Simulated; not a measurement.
**C₂H₉NOSi: one molecule under many settings**

Aim: run C₂H₉NOSi under a spread of inputs, and see what each costs and gives.

Program: an electronic-structure code, Gaussian basis. Level of theory: the settings change from run to run. These are calculated values, not measurements.

### Step 1. The relaxed structure

An earlier PBE0-D4 in a triple-zeta def2 set relaxation fixed the geometry.

14 atoms, charge 0, spin multiplicity 1.

Atoms are counted from 1 here; the program's logs count them from 0.

Bond lengths: C1–Si2 1.866 Å, C1–H6 1.093 Å, C1–H7 1.092 Å, C1–H8 1.092 Å, Si2–C3 1.905 Å, Si2–H9 1.493 Å, Si2–H10 1.492 Å, C3–N4 1.449 Å, C3–O5 1.415 Å, C3–H11 1.101 Å, N4–H12 1.010 Å, N4–H13 1.013 Å, O5–H14 0.965 Å. Angles: Si2–C1–H6 110.9°, Si2–C1–H7 111.3°, Si2–C1–H8 109.7°, H6–C1–H7 108.1°, H6–C1–H8 108.1°, H7–C1–H8 108.6°, C1–Si2–C3 113.3°, C1–Si2–H9 111.0°, C1–Si2–H10 111.2°, C3–Si2–H9 107.1°, C3–Si2–H10 106.2°, H9–Si2–H10 107.7°, Si2–C3–N4 114.4°, Si2–C3–O5 106.4°, Si2–C3–H11 109.9°, N4–C3–O5 109.7°, N4–C3–H11 106.2°, O5–C3–H11 110.2° and more.

### Step 2. HSE06/cc-pVTZ

Set apart from the defaults: high accuracy.

File in.yaml:

```yaml
crystal:
  periodic: [false, false, false]
  atoms:
    - {symbol: C, position_ang: [-0.522685, 2.054151, 0.611449]}
    - {symbol: Si, position_ang: [0.248042, 0.368360, 0.826185]}
    - {symbol: C, position_ang: [-0.208047, -0.851998, -0.563559]}
    - {symbol: N, position_ang: [0.545370, -2.089907, -0.545236]}
    - {symbol: O, position_ang: [0.020038, -0.171589, -1.783126]}
    - {symbol: H, position_ang: [-1.612959, 1.990019, 0.640666]}
    - {symbol: H, position_ang: [-0.201536, 2.740355, 1.398405]}
    - {symbol: H, position_ang: [-0.232787, 2.471768, -0.354865]}
    - {symbol: H, position_ang: [-0.178289, -0.255207, 2.113690]}
    - {symbol: H, position_ang: [1.737938, 0.452232, 0.835341]}
    - {symbol: H, position_ang: [-1.268772, -1.136345, -0.478910]}
    - {symbol: H, position_ang: [0.112526, -2.791591, 0.038859]}
    - {symbol: H, position_ang: [1.503092, -1.958130, -0.242591]}
    - {symbol: H, position_ang: [0.045068, -0.851220, -2.467606]}
basis:
  gaussian: {orbitals: cc-pVTZ}
hamiltonian: {xc: {name: HSE06}}
accuracy: high
```

On the command line:

```bash
$ dft run in.yaml --threads 4 --pin off --events-out ev --progress --plain --max-ram 10444MiB
```

What it wrote:

```text
Functional definition: HSE06
  name "HSE06"
  cite "Heyd, Scuseria & Ernzerhof, J. Chem. Phys. 118, 8207 (2003) doi:10.1063/1.1564060"
  cite "Krukau, Vydrov, Izmaylov & Scuseria, J. Chem. Phys. 125, 224106 (2006) doi:10.1063/1.2404663"
  cite "Heyd & Scuseria, J. Chem. Phys. 120, 7274 (2004) doi:10.1063/1.1668634"
  cite "Ernzerhof & Perdew, J. Chem. Phys. 109, 3313 (1998) doi:10.1063/1.476928"
  cite "Perdew, Burke & Ernzerhof, Phys. Rev. Lett. 77, 3865 (1996) doi:10.1103/PhysRevLett.77.3865"
  parent pbe
  parameter a = 0.25
  parameter omega = 0.11/bohr
  # The whole range is PBE's own exchange, as in plane waves. The composition of these papers is wPBEh.
  exchange = pbe_x - a*pbe_x_sr(omega) + a*exact_x_sr(omega)
  correlation = pbe_c
5141 factors; integrals over basis functions are off by at most 2.5e-8 eV
123 factors; integrals over basis functions are off by at most 1.1e-9 eV
mean field evaluation 1: about -13615.7858 eV, gradient 7.6e1 eV
mean field evaluation 2: about -13605.4618 eV, gradient 1.0e2 eV
mean field evaluation 4: about -13627.2716 eV, gradient 5.1e0 eV
mean field evaluation 8: about -13627.4810 eV, gradient 4.3e-1 eV
mean field evaluation 16: about -13627.4814 eV, gradient 8.7e-5 eV
mean field -13627.48136572 eV, -500.8007031517 hartree, gradient 3.5e-8 eV, S^2 0.000000; 0 other end points of the search recorded, 0 dependent functions left out
reference -13627.48137034 eV, -500.8007033215 hartree; 25, 25 occupied and 255, 255 virtual orbitals, 5141 factors
Total energy: -13627.48137034 eV, -500.8007033215 hartree
```

Run time: 18 s. Hardware: 4 threads of Arm Neoverse V2, shared host; peak memory 2.5 GiB.

### Step 3. PBE0/aug-pcseg-2

Edit in.yaml of step 2 so:

```diff
@@ -18,4 +18,3 @@
 basis:
-  gaussian: {orbitals: cc-pVTZ}
-hamiltonian: {xc: {name: HSE06}}
-accuracy: high
+  gaussian: {orbitals: aug-pcseg-2}
+hamiltonian: {xc: {name: PBE0}}
```

Same command.

What it wrote:

```text
Functional definition: PBE0
  name "PBE0"
  cite "Adamo & Barone, J. Chem. Phys. 110, 6158 (1999) doi:10.1063/1.478522"
  cite "Perdew, Burke & Ernzerhof, Phys. Rev. Lett. 77, 3865 (1996) doi:10.1103/PhysRevLett.77.3865"
  parent pbe
  parameter a = 0.25
  parameter kappa = 0.804
  parameter beta = 0.06672455060314922
  exchange = (1 - a)*pbe_x(kappa = kappa, mu = beta*pi^2/3) + a*exact_x
  correlation = pbe_c(beta = beta)
1684 factors; their error is unknown
mean field evaluation 1: about -13615.4054 eV, gradient 8.0e1 eV
mean field evaluation 2: about -13603.7976 eV, gradient 1.1e2 eV
mean field evaluation 4: about -13628.2350 eV, gradient 5.7e0 eV
mean field evaluation 8: about -13628.3007 eV, gradient 1.4e-1 eV
mean field evaluation 16: about -13628.3320 eV, gradient 3.0e-4 eV
mean field -13628.33203525 eV, -500.8319646801 hartree, gradient 3.9e-5 eV, S^2 0.000000; 0 other end points of the search recorded, 0 dependent functions left out
reference -13628.33209360 eV, -500.8319668246 hartree; 25, 25 occupied and 416, 416 virtual orbitals, 1684 factors
Total energy: -13628.33209360 eV, -500.8319668246 hartree
```

Run time: 7.5 s. Hardware: 4 threads of Arm Neoverse V2, shared host; peak memory 1.3 GiB.

### Step 4. RPA/aug-cc-pVTZ

This run has atoms shaken by 0.03 Å, density fitting with cc-pVTZ-jkfit, a grid of angular degree 11, relativity set to scalar.

File in.yaml:

```yaml
crystal:
  periodic: [false, false, false]
  atoms:
    - {symbol: C, position_ang: [-0.486312, 2.098341, 0.570670]}
    - {symbol: Si, position_ang: [0.234128, 0.377863, 0.823881]}
    - {symbol: C, position_ang: [-0.205917, -0.852766, -0.572599]}
    - {symbol: N, position_ang: [0.549392, -2.144706, -0.525298]}
    - {symbol: O, position_ang: [-0.043151, -0.230908, -1.711008]}
    - {symbol: H, position_ang: [-1.560259, 2.062226, 0.644759]}
    - {symbol: H, position_ang: [-0.216695, 2.731944, 1.418648]}
    - {symbol: H, position_ang: [-0.236922, 2.486320, -0.308783]}
    - {symbol: H, position_ang: [-0.145438, -0.275793, 2.093552]}
    - {symbol: H, position_ang: [1.721882, 0.464025, 0.827366]}
    - {symbol: H, position_ang: [-1.244024, -1.155594, -0.438342]}
    - {symbol: H, position_ang: [0.116348, -2.800190, 0.052610]}
    - {symbol: H, position_ang: [1.536867, -1.934448, -0.257540]}
    - {symbol: H, position_ang: [0.034072, -0.801466, -2.455920]}
basis:
  gaussian: {orbitals: aug-cc-pVTZ, fitting: {mean_field: cc-pVTZ-jkfit}, final_grid: {core_spheres: 5, valence_spheres: 4, degree: 11}}
hamiltonian: {xc: {name: HSE06}, pseudopotentials: {relativity: scalar}}
correlation: {method: rpa}
```

The command is unchanged.

What it wrote:

```text
Functional definition: HSE06
  name "HSE06"
  cite "Heyd, Scuseria & Ernzerhof, J. Chem. Phys. 118, 8207 (2003) doi:10.1063/1.1564060"
  cite "Krukau, Vydrov, Izmaylov & Scuseria, J. Chem. Phys. 125, 224106 (2006) doi:10.1063/1.2404663"
  cite "Heyd & Scuseria, J. Chem. Phys. 120, 7274 (2004) doi:10.1063/1.1668634"
  cite "Ernzerhof & Perdew, J. Chem. Phys. 109, 3313 (1998) doi:10.1063/1.476928"
  cite "Perdew, Burke & Ernzerhof, Phys. Rev. Lett. 77, 3865 (1996) doi:10.1103/PhysRevLett.77.3865"
  parent pbe
  parameter a = 0.25
  parameter omega = 0.11/bohr
  # The whole range is PBE's own exchange, as in plane waves. The composition of these papers is wPBEh.
  exchange = pbe_x - a*pbe_x_sr(omega) + a*exact_x_sr(omega)
  correlation = pbe_c
707 factors; integrals over basis functions are off by at most 7.3e-1 eV
707 factors; integrals over basis functions are off by at most 2.9e-6 eV
mean field evaluation 1: about -13629.8090 eV, gradient 8.6e1 eV
mean field evaluation 2: about -13629.8159 eV, gradient 8.6e1 eV
mean field evaluation 4: about -13644.1247 eV, gradient 1.6e1 eV
mean field evaluation 8: about -13644.6758 eV, gradient 1.0e-1 eV
mean field evaluation 16: about -13644.6766 eV, gradient 9.6e-4 eV
mean field -13644.67659857 eV, -501.4326163036 hartree, gradient 1.4e-6 eV, S^2 0.000000; 0 other end points of the search recorded, 0 dependent functions left out
9 core orbitals not correlated: weight in the atoms' cores, before any rotation towards them, 1.000 or more for the frozen orbitals, at most 0.000 for the correlated occupied ones
reference -13603.22159202 eV, -499.9091729118 hartree; 16, 16 occupied and 416, 416 virtual orbitals, 707 factors
Total energy: -13643.25651619 eV, -501.3804292386 hartree
Relativity: scalar
```

Run time: 9 s. Hardware: 4 threads of Arm Neoverse V2, shared host; peak memory 1.9 GiB.

### Step 5. LC-wPBE/cc-pVTZ

Set apart from the defaults: density fitting with def2-universal-jkfit, high accuracy.

File in.yaml:

```yaml
crystal:
  periodic: [false, false, false]
  atoms:
    - {symbol: C, position_ang: [-0.522685, 2.054151, 0.611449]}
    - {symbol: Si, position_ang: [0.248042, 0.368360, 0.826185]}
    - {symbol: C, position_ang: [-0.208047, -0.851998, -0.563559]}
    - {symbol: N, position_ang: [0.545370, -2.089907, -0.545236]}
    - {symbol: O, position_ang: [0.020038, -0.171589, -1.783126]}
    - {symbol: H, position_ang: [-1.612959, 1.990019, 0.640666]}
    - {symbol: H, position_ang: [-0.201536, 2.740355, 1.398405]}
    - {symbol: H, position_ang: [-0.232787, 2.471768, -0.354865]}
    - {symbol: H, position_ang: [-0.178289, -0.255207, 2.113690]}
    - {symbol: H, position_ang: [1.737938, 0.452232, 0.835341]}
    - {symbol: H, position_ang: [-1.268772, -1.136345, -0.478910]}
    - {symbol: H, position_ang: [0.112526, -2.791591, 0.038859]}
    - {symbol: H, position_ang: [1.503092, -1.958130, -0.242591]}
    - {symbol: H, position_ang: [0.045068, -0.851220, -2.467606]}
basis:
  gaussian: {orbitals: cc-pVTZ, fitting: {mean_field: def2-universal-jkfit}}
hamiltonian: {xc: {name: LC-wPBE}}
accuracy: high
output: {forces: true}
```

Launched as before.

What it wrote:

```text
Functional definition: LC-wPBE
  name "LC-wPBE"
  cite "Vydrov & Scuseria, J. Chem. Phys. 125, 234109 (2006) doi:10.1063/1.2409292"
  cite "Heyd & Scuseria, J. Chem. Phys. 120, 7274 (2004) doi:10.1063/1.1668634"
  cite "Ernzerhof & Perdew, J. Chem. Phys. 109, 3313 (1998) doi:10.1063/1.476928"
  cite "Perdew, Burke & Ernzerhof, Phys. Rev. Lett. 77, 3865 (1996) doi:10.1103/PhysRevLett.77.3865"
  parent pbe
  parameter omega = 0.4/bohr
  exchange = pbe_x_sr(omega) + exact_x_lr(omega)
  correlation = pbe_c
594 factors; integrals over basis functions are off by at most 1.1e0 eV
594 factors; integrals over basis functions are off by at most 4.0e-5 eV
mean field evaluation 1: about -13625.7331 eV, gradient 5.9e1 eV
mean field evaluation 2: about -13627.7119 eV, gradient 5.2e1 eV
mean field evaluation 4: about -13632.1452 eV, gradient 2.5e0 eV
mean field evaluation 8: about -13632.1583 eV, gradient 3.7e-2 eV
mean field evaluation 16: about -13632.1583 eV, gradient 1.5e-5 eV
mean field -13632.15829230 eV, -500.9725770331 hartree, gradient 7.1e-8 eV, S^2 0.000000; 0 other end points of the search recorded, 0 dependent functions left out
the calculation of the forces begins
reference -13632.15829230 eV, -500.9725770331 hartree; 25, 25 occupied and 255, 255 virtual orbitals, 594 factors
Total energy: -13632.15829230 eV, -500.9725770331 hartree
Atom 0 at    -0.522685     2.054151     0.611449 Å, force    -0.029631     0.039337    -0.017765 eV/Å
Atom 1 at     0.248042     0.368360     0.826185 Å, force     0.010604    -0.042066    -0.033494 eV/Å
Atom 2 at    -0.208047    -0.851998    -0.563559 Å, force    -0.085434     0.010795     0.075554 eV/Å
Atom 3 at     0.545370    -2.089907    -0.545236 Å, force     0.061106    -0.019457     0.115473 eV/Å
Atom 4 at     0.020038    -0.171589    -1.783126 Å, force    -0.008796    -0.079290    -0.097724 eV/Å
Atom 5 at    -1.612959     1.990019     0.640666 Å, force     0.087971     0.008087    -0.002671 eV/Å
Atom 6 at    -0.201536     2.740355     1.398405 Å, force    -0.021411    -0.062864    -0.063093 eV/Å
Atom 7 at    -0.232787     2.471768    -0.354865 Å, force    -0.026157    -0.037368     0.075181 eV/Å
Atom 8 at    -0.178289    -0.255207     2.113690 Å, force     0.011824     0.021298    -0.013821 eV/Å
Atom 9 at     1.737938     0.452232     0.835341 Å, force    -0.033266     0.005289     0.004144 eV/Å
Atom 10 at    -1.268772    -1.136345    -0.478910 Å, force     0.094682     0.039348    -0.027399 eV/Å
Atom 11 at     0.112526    -2.791591     0.038859 Å, force     0.026156     0.040164    -0.067294 eV/Å
Atom 12 at     1.503092    -1.958130    -0.242591 Å, force    -0.084534    -0.010598    -0.032315 eV/Å
Atom 13 at     0.045068    -0.851220    -2.467606 Å, force    -0.003114     0.087326     0.085224 eV/Å
Dipole moment:    -0.106539    -0.208058     0.160365 e Å
```

It took 5.5 s on 4 threads of Arm Neoverse V2, shared host; peak memory 0.71 GiB.

Largest force 0.132 eV/Å, dipole 1.36 D.

### Step 6. PBE/aug-cc-pVDZ

This run has D3(BJ) dispersion.

Edit in.yaml of step 5 so:

```diff
@@ -18,5 +18,4 @@
 basis:
-  gaussian: {orbitals: cc-pVTZ, fitting: {mean_field: def2-universal-jkfit}}
-hamiltonian: {xc: {name: LC-wPBE}}
-accuracy: high
+  gaussian: {orbitals: aug-cc-pVDZ}
+hamiltonian: {xc: {name: PBE}, dispersion: d3bj}
 output: {forces: true}
```

Launched as before.

What it wrote:

```text
Functional definition: PBE
  name "PBE"
  cite "Perdew, Burke & Ernzerhof, Phys. Rev. Lett. 77, 3865 (1996) doi:10.1103/PhysRevLett.77.3865"
  parent pbe
  parameter kappa = 0.804
  parameter beta = 0.06672455060314922
  exchange = pbe_x(kappa = kappa, mu = beta*pi^2/3)
  correlation = pbe_c(beta = beta)
1786 factors; their error is unknown
mean field evaluation 1: about -13604.8896 eV, gradient 9.5e1 eV
mean field evaluation 2: about -13519.8373 eV, gradient 2.0e2 eV
mean field evaluation 4: about -13624.1052 eV, gradient 2.0e1 eV
mean field evaluation 8: about -13624.9773 eV, gradient 8.4e-2 eV
mean field evaluation 16: about -13624.9044 eV, gradient 2.2e-4 eV
mean field -13624.90440113 eV, -500.7060014498 hartree, gradient 3.1e-5 eV, S^2 0.000000; 0 other end points of the search recorded, 0 dependent functions left out
the calculation of the forces begins
reference -13624.90450084 eV, -500.7060051139 hartree; 25, 25 occupied and 175, 175 virtual orbitals, 1786 factors
Total energy: -13625.19214566 eV, -500.7165758660 hartree
Atom 0 at    -0.522685     2.054151     0.611449 Å, force     0.018783     0.002135     0.032250 eV/Å
Atom 1 at     0.248042     0.368360     0.826185 Å, force     0.026802     0.049628     0.100776 eV/Å
Atom 2 at    -0.208047    -0.851998    -0.563559 Å, force    -0.019574    -0.111790     0.218903 eV/Å
Atom 3 at     0.545370    -2.089907    -0.545236 Å, force    -0.039005    -0.128330    -0.452781 eV/Å
Atom 4 at     0.020038    -0.171589    -1.783126 Å, force     0.099274     0.844051    -0.178147 eV/Å
Atom 5 at    -1.612959     1.990019     0.640666 Å, force    -0.448234    -0.020543     0.008331 eV/Å
Atom 6 at    -0.201536     2.740355     1.398405 Å, force     0.121050     0.291002     0.315314 eV/Å
Atom 7 at    -0.232787     2.471768    -0.354865 Å, force     0.114629     0.180839    -0.395570 eV/Å
Atom 8 at    -0.178289    -0.255207     2.113690 Å, force    -0.102560    -0.159390     0.296777 eV/Å
Atom 9 at     1.737938     0.452232     0.835341 Å, force     0.356273     0.009780    -0.008907 eV/Å
Atom 10 at    -1.268772    -1.136345    -0.478910 Å, force    -0.444232    -0.132824     0.061801 eV/Å
Atom 11 at     0.112526    -2.791591     0.038859 Å, force    -0.215454    -0.404896     0.315724 eV/Å
Atom 12 at     1.503092    -1.958130    -0.242591 Å, force     0.515346     0.040806     0.169461 eV/Å
Atom 13 at     0.045068    -0.851220    -2.467606 Å, force     0.016900    -0.460468    -0.483932 eV/Å
Dipole moment:    -0.105611    -0.191664     0.160436 e Å
```

Run time: 2.6 s. Hardware: 4 threads of Arm Neoverse V2, shared host.

Largest force 0.868 eV/Å, dipole 1.30 D.

### Step 7. RPBE/def2-SVP

Options: unrestricted orbitals, density fitting with cc-pVTZ-jkfit, D3(BJ) dispersion.

Edit in.yaml of step 6 so:

```diff
@@ -18,4 +18,5 @@
 basis:
-  gaussian: {orbitals: aug-cc-pVDZ}
-hamiltonian: {xc: {name: PBE}, dispersion: d3bj}
+  gaussian: {orbitals: def2-SVP, fitting: {mean_field: cc-pVTZ-jkfit}}
+magnetization: {spin_polarized: true, initial_magnetization: 0}
+hamiltonian: {xc: {name: RPBE}, dispersion: d3bj}
 output: {forces: true}
```

Launched as before.

What it wrote:

```text
Functional definition: RPBE
  name "RPBE"
  cite "Hammer, Hansen & Nørskov, Phys. Rev. B 59, 7413 (1999) doi:10.1103/PhysRevB.59.7413"
  cite "Perdew, Burke & Ernzerhof, Phys. Rev. Lett. 77, 3865 (1996) doi:10.1103/PhysRevLett.77.3865"
  parameter kappa = 0.804
  parameter beta = 0.06672455060314922
  exchange = rpbe_x(kappa = kappa, mu = beta*pi^2/3)
  correlation = pbe_c(beta = beta)
707 factors; integrals over basis functions are off by at most 1.2e-1 eV
mean field evaluation 1: about -13614.3839 eV, gradient 5.5e1 eV
mean field evaluation 2: about -13590.9372 eV, gradient 8.8e1 eV
mean field evaluation 4: about -13627.5361 eV, gradient 5.8e0 eV
mean field evaluation 8: about -13627.6810 eV, gradient 1.6e-1 eV
mean field evaluation 16: about -13627.6812 eV, gradient 1.7e-5 eV
mean field -13627.68115408 eV, -500.8080452383 hartree, gradient 1.7e-5 eV, S^2 0.000000; 0 other end points of the search recorded, 0 dependent functions left out
the calculation of the forces begins
reference -13627.68119400 eV, -500.8080467055 hartree; 25, 25 occupied and 94, 94 virtual orbitals, 707 factors
Total energy: -13629.13548009 eV, -500.8614907335 hartree
Atom 0 at    -0.522685     2.054151     0.611449 Å, force     0.086661    -0.109743     0.050914 eV/Å
Atom 1 at     0.248042     0.368360     0.826185 Å, force    -0.023416    -0.113371    -0.101474 eV/Å
Atom 2 at    -0.208047    -0.851998    -0.563559 Å, force     0.152702     0.026395    -0.135681 eV/Å
Atom 3 at     0.545370    -2.089907    -0.545236 Å, force    -0.132472    -0.064215    -0.500890 eV/Å
Atom 4 at     0.020038    -0.171589    -1.783126 Å, force     0.153831     1.003774     0.099008 eV/Å
Atom 5 at    -1.612959     1.990019     0.640666 Å, force    -0.529187    -0.062835     0.014575 eV/Å
Atom 6 at    -0.201536     2.740355     1.398405 Å, force     0.160422     0.337230     0.392568 eV/Å
Atom 7 at    -0.232787     2.471768    -0.354865 Å, force     0.150515     0.158122    -0.485155 eV/Å
Atom 8 at    -0.178289    -0.255207     2.113690 Å, force    -0.078731    -0.121133     0.277103 eV/Å
Atom 9 at     1.737938     0.452232     0.835341 Å, force     0.291362     0.023916    -0.003122 eV/Å
Atom 10 at    -1.268772    -1.136345    -0.478910 Å, force    -0.574275    -0.176089     0.169982 eV/Å
Atom 11 at     0.112526    -2.791591     0.038859 Å, force    -0.231887    -0.443653     0.410137 eV/Å
Atom 12 at     1.503092    -1.958130    -0.242591 Å, force     0.583828     0.098356     0.218850 eV/Å
Atom 13 at     0.045068    -0.851220    -2.467606 Å, force    -0.009353    -0.556753    -0.406815 eV/Å
Dipole moment:    -0.083905    -0.234020     0.111462 e Å
```

It took 1.4 s on 4 threads of Arm Neoverse V2, shared host.

Largest force 1.020 eV/Å, dipole 1.31 D, ⟨S²⟩ 0.000.

### Step 8. BHLYP/def2-TZVPD

Options: D3(BJ) dispersion.

Edit in.yaml of step 7 so:

```diff
@@ -18,5 +18,4 @@
 basis:
-  gaussian: {orbitals: def2-SVP, fitting: {mean_field: cc-pVTZ-jkfit}}
-magnetization: {spin_polarized: true, initial_magnetization: 0}
-hamiltonian: {xc: {name: RPBE}, dispersion: d3bj}
+  gaussian: {orbitals: def2-TZVPD}
+hamiltonian: {xc: {name: BHLYP}, dispersion: d3bj}
 output: {forces: true}
```

Launched as before.

What it wrote:

```text
Functional definition: BHLYP
  name "BHLYP"
  cite "Becke, J. Chem. Phys. 98, 1372 (1993) doi:10.1063/1.464304"
  cite "Becke, Phys. Rev. A 38, 3098 (1988) doi:10.1103/PhysRevA.38.3098"
  cite "Lee, Yang & Parr, Phys. Rev. B 37, 785 (1988) doi:10.1103/PhysRevB.37.785"
  parameter a = 0.5
  exchange = (1 - a)*b88_x + a*exact_x
  correlation = lyp_c
1630 factors; their error is unknown
mean field evaluation 1: about -13626.3551 eV, gradient 6.5e1 eV
mean field evaluation 2: about -13626.1808 eV, gradient 6.6e1 eV
mean field evaluation 4: about -13634.6671 eV, gradient 2.8e0 eV
mean field evaluation 8: about -13634.6817 eV, gradient 3.4e-2 eV
mean field evaluation 16: about -13634.7089 eV, gradient 1.3e-4 eV
mean field -13634.70888419 eV, -501.0663095563 hartree, gradient 4.1e-5 eV, S^2 0.000000; 0 other end points of the search recorded, 0 dependent functions left out
the calculation of the forces begins
reference -13634.70910805 eV, -501.0663177831 hartree; 25, 25 occupied and 250, 250 virtual orbitals, 1630 factors
Total energy: -13635.09705296 eV, -501.0805744956 hartree
Atom 0 at    -0.522685     2.054151     0.611449 Å, force    -0.067791     0.108455    -0.055254 eV/Å
Atom 1 at     0.248042     0.368360     0.826185 Å, force     0.132252    -0.084628     0.123897 eV/Å
Atom 2 at    -0.208047    -0.851998    -0.563559 Å, force    -0.206532     0.074530     0.113544 eV/Å
Atom 3 at     0.545370    -2.089907    -0.545236 Å, force     0.136386    -0.057913     0.323191 eV/Å
Atom 4 at     0.020038    -0.171589    -1.783126 Å, force    -0.063880    -0.607968    -0.162687 eV/Å
Atom 5 at    -1.612959     1.990019     0.640666 Å, force     0.270041     0.025464    -0.008892 eV/Å
Atom 6 at    -0.201536     2.740355     1.398405 Å, force    -0.080711    -0.177025    -0.198784 eV/Å
Atom 7 at    -0.232787     2.471768    -0.354865 Å, force    -0.080499    -0.093175     0.250575 eV/Å
Atom 8 at    -0.178289    -0.255207     2.113690 Å, force     0.063682     0.106959    -0.220874 eV/Å
Atom 9 at     1.737938     0.452232     0.835341 Å, force    -0.259390    -0.006692    -0.004751 eV/Å
Atom 10 at    -1.268772    -1.136345    -0.478910 Å, force     0.336617     0.112763    -0.085905 eV/Å
Atom 11 at     0.112526    -2.791591     0.038859 Å, force     0.165044     0.255462    -0.219947 eV/Å
Atom 12 at     1.503092    -1.958130    -0.242591 Å, force    -0.352455    -0.078210    -0.126041 eV/Å
Atom 13 at     0.045068    -0.851220    -2.467606 Å, force     0.007236     0.421980     0.271927 eV/Å
Dipole moment:    -0.111656    -0.195007     0.193231 e Å
```

Wall time 5.5 s (4 threads of Arm Neoverse V2, shared host); peak memory 0.9 GiB.

Largest force 0.633 eV/Å, dipole 1.42 D.

(Part 1 of 2 ends here.)
